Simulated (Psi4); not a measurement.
# HF/def2-TZVPPD run of BrCl (bromine chloride), part 1 of 2

What is the vertical electron affinity of BrCl (bromine chloride) at HF/def2-TZVPPD? 

The results are computed with Psi4 1.11.

2 further runs of the same task are left out: 2 set aside as unsound or not needed.

**The experiment to reproduce.**

NIST CCCBDB quotes, for the gas: dipole moment 0.52 D.

The results are compared with them further down.

## 1. The molecule

BrCl has 2 atoms, charge 0, and is taken as a singlet. As SMILES, `ClBr`. Geometry: the measured bond length.

Bond lengths: Cl1–Br2 2.136 Å.

## 2. A single-point energy at HF/def2-TZVPPD

The input, run.py:

```python
import psi4

psi4.set_memory('1600 MB')
psi4.set_num_threads(1)
psi4.core.set_output_file('brcl.out', False)

mol = psi4.geometry("""
0 1
Cl     0.00000000     0.00000000     0.00000000
Br     0.00000000     0.00000000     4.03657783
units bohr
symmetry c1
""")

psi4.set_options(dict(puream=True, e_convergence=1e-09, d_convergence=1e-08, scf_type='pk'))

energy_value, wavefunction = psi4.energy("hf/def2-TZVPPD", return_wfn=True)
print(f'hf/def2-TZVPPD energy: {energy_value:.10f} Eh')
```

On the command line:

```bash
$ python run.py
```

brcl.out:

```text
=> Loading Basis Set <=

    Name: DEF2-TZVPPD
    Role: ORBITAL
    Keyword: BASIS

         ---------------------------------------------------------
                                   SCF
                              RHF Reference
                        1 Threads,   1525 MiB Core
         ---------------------------------------------------------

  ==> Geometry <==

    Molecular point group: c1
    Full point group: C_inf_v

    Geometry (in Bohr), charge = 0, multiplicity = 1:

       Center              X                  Y                   Z               Mass
    ------------   -----------------  -----------------  -----------------  -----------------
         CL           0.000000000000     0.000000000000    -2.797154018356    34.968852682000
         BR           0.000000000000     0.000000000000     1.239423811644    78.918337600000

  Running in c1 symmetry.

  Rotational constants: A = ************  B =      0.15247  C =      0.15247 [cm^-1]
  Rotational constants: A = ************  B =   4570.92230  C =   4570.92230 [MHz]
  Nuclear repulsion =  147.402087872042841

  Charge       = 0
  Multiplicity = 1
  Electrons    = 52
  Nalpha       = 26
  Nbeta        = 26

  ==> Algorithm <==

  SCF Algorithm Type is PK.
  DIIS enabled.
  MOM disabled.
  Fractional occupation disabled.
  Guess Type is SAD.
  Energy threshold   = 1.00e-09
  Density threshold  = 1.00e-08
  Integral threshold = 1.00e-12

  ==> Primary Basis <==

  Basis Set: DEF2-TZVPPD
    Blend: DEF2-TZVPPD
    Number of shells: 36
    Number of basis functions: 108
    Number of Cartesian functions: 123
    Spherical Harmonics?: true
    Max angular momentum: 3

  ==> Integral Setup <==

  Using in-core PK algorithm.
   Calculation information:
      Number of atoms:                   2
      Number of AO shells:              36
      Number of primitives:             72
      Number of atomic orbitals:       123
      Number of basis functions:       108

      Integral cutoff                 1.00e-12
      Number of threads:                 1

  Performing in-core PK
  Using 34650882 doubles for integral storage.
  We computed 203359 shell quartets total.
  Whereas there are 222111 unique shell quartets.

  ==> DiskJK: Disk-Based J/K Matrices <==

    J tasked:                  Yes
    K tasked:                  Yes
    wK tasked:                  No
    Memory [MiB]:             1144
    Schwarz Cutoff:          1E-12

  Minimum eigenvalue in the overlap matrix is 1.8434694232E-03.
  Reciprocal condition number of the overlap matrix is 4.0091817792E-04.
    Using symmetric orthogonalization.

  ==> Pre-Iterations <==

  SCF Guess: Superposition of Atomic Densities via on-the-fly atomic UHF (no occupation information).

   -------------------------
    Irrep   Nso     Nmo
   -------------------------
     A        108     108
   -------------------------
    Total     108     108
   -------------------------

  ==> Iterations <==

                        Total Energy        Delta E     RMS |[F,P]|

   @RHF iter SAD: -3029.99988643062352   -3.03000e+03   0.00000e+00
   @RHF iter   1: -3031.71907521507319   -1.71919e+00   1.08440e-02 ADIIS/DIIS
   @RHF iter   2: -3031.85355320588133   -1.34478e-01   5.78381e-03 ADIIS/DIIS
   @RHF iter   3: -3031.90307580258468   -4.95226e-02   3.23643e-04 ADIIS/DIIS
   @RHF iter   4: -3031.90354371091371   -4.67908e-04   8.79446e-05 DIIS
   @RHF iter   5: -3031.90361406716329   -7.03562e-05   2.01151e-05 DIIS
   @RHF iter   6: -3031.90362203706491   -7.96990e-06   5.57046e-06 DIIS
   @RHF iter   7: -3031.90362246084806   -4.23783e-07   1.59248e-06 DIIS
   @RHF iter   8: -3031.90362252038358   -5.95355e-08   6.42519e-07 DIIS
   @RHF iter   9: -3031.90362252712475   -6.74117e-09   1.53461e-07 DIIS
   @RHF iter  10: -3031.90362252747309   -3.48336e-10   2.07560e-08 DIIS
   @RHF iter  11: -3031.90362252748400   -1.09139e-11   2.98726e-09 DIIS
  Energy and wave function converged.

  ==> Post-Iterations <==

    Orbital Energies [Eh]
    ---------------------

    Doubly Occupied:

       1A   -490.080117     2A   -104.883795     3A    -65.220788
       4A    -58.576757     5A    -58.574156     6A    -58.574156
       7A    -10.609135     8A     -9.892749     9A     -8.075963
      10A     -8.073716    11A     -8.073716    12A     -7.507115
      13A     -7.495842    14A     -7.495842    15A     -3.250900
      16A     -3.245549    17A     -3.245549    18A     -3.231258
      19A     -3.231258    20A     -1.165950    21A     -0.975506
      22A     -0.566238    23A     -0.539834    24A     -0.539834
      25A     -0.422210    26A     -0.422210

    Virtual:

      27A      0.008004    28A      0.075621    29A      0.079394
      30A      0.079394    31A      0.086238    32A      0.113204
      33A      0.113204    34A      0.125754    35A      0.201649
      36A      0.201649    37A      0.247994    38A      0.247994
      39A      0.257498    40A      0.289666    41A      0.317076
      42A      0.317076    43A      0.336343    44A      0.364691
      45A      0.364691    46A      0.463957    47A      0.463957
      48A      0.555623    49A      0.574105    50A      0.574105
      51A      0.579169    52A      0.579169    53A      0.637062
      54A      0.694061    55A      0.694061    56A      0.782158
      57A      0.782158    58A      0.820288    59A      0.852071
      60A      0.852071    61A      0.887931    62A      1.032075
      63A      1.395709    64A      1.671825    65A      1.674303
      66A      1.674303    67A      1.725212    68A      1.725212
      69A      1.748899    70A      1.748899    71A      1.784034
      72A      1.784034    73A      1.831938    74A      1.831938
      75A      1.933531    76A      1.933531    77A      1.960060
      78A      2.189737    79A      2.218164    80A      2.218164
      81A      2.251850    82A      2.251850    83A      2.347255
      84A      2.386291    85A      2.386291    86A      2.405448
      87A      2.405448    88A      2.616394    89A      2.616394
      90A      2.716424    91A      2.741859    92A      2.741859
      93A      3.505708    94A      4.536047    95A      4.536047
      96A      4.552245    97A      4.552245    98A      4.814669
      99A      8.036023   100A      8.703567   101A      8.703567
     102A      8.736734   103A      8.736734   104A      8.807986
     105A     11.522063   106A     11.522063   107A     11.837775
     108A     25.712962

    Final Occupation by Irrep:
              A
    DOCC [    26 ]
    NA   [    26 ]
    NB   [    26 ]

  @RHF Final Energy: -3031.90362252748400

   => Energetics <=

    Nuclear Repulsion Energy =            147.4020878720428414
    One-Electron Energy =               -4510.6711363750737291
    Two-Electron Energy =                1331.3654259755464864
    Total Energy =                      -3031.9036225274840035

Computation Completed

Properties will be evaluated at   0.000000,   0.000000,   0.000000 [a0]

Properties computed using the SCF density matrix

 Multipole Moments:

 ------------------------------------------------------------------------------------
     Multipole            Electronic (a.u.)      Nuclear  (a.u.)        Total (a.u.)
 ------------------------------------------------------------------------------------

 L = 1.  Multiply by 2.5417464519 to convert [e a0] to [Debye]
 Dipole X            :          0.0000000            0.0000000            0.0000000
 Dipole Y            :          0.0000000            0.0000000            0.0000000
 Dipole Z            :          4.3671776           -4.1717849            0.1953927
 Magnitude           :                                                    0.1953927

 ------------------------------------------------------------------------------------

	total time  =          3 seconds =       0.05 minutes
```

On the terminal:

```text
hf/def2-TZVPPD energy: -3031.9036225275 Eh
```

It took 3.9 s on 1 thread of Intel Xeon 6975P-C (Granite Rapids), shared host; peak memory 0.48 GiB.

(Continued in part 2 of 2.)
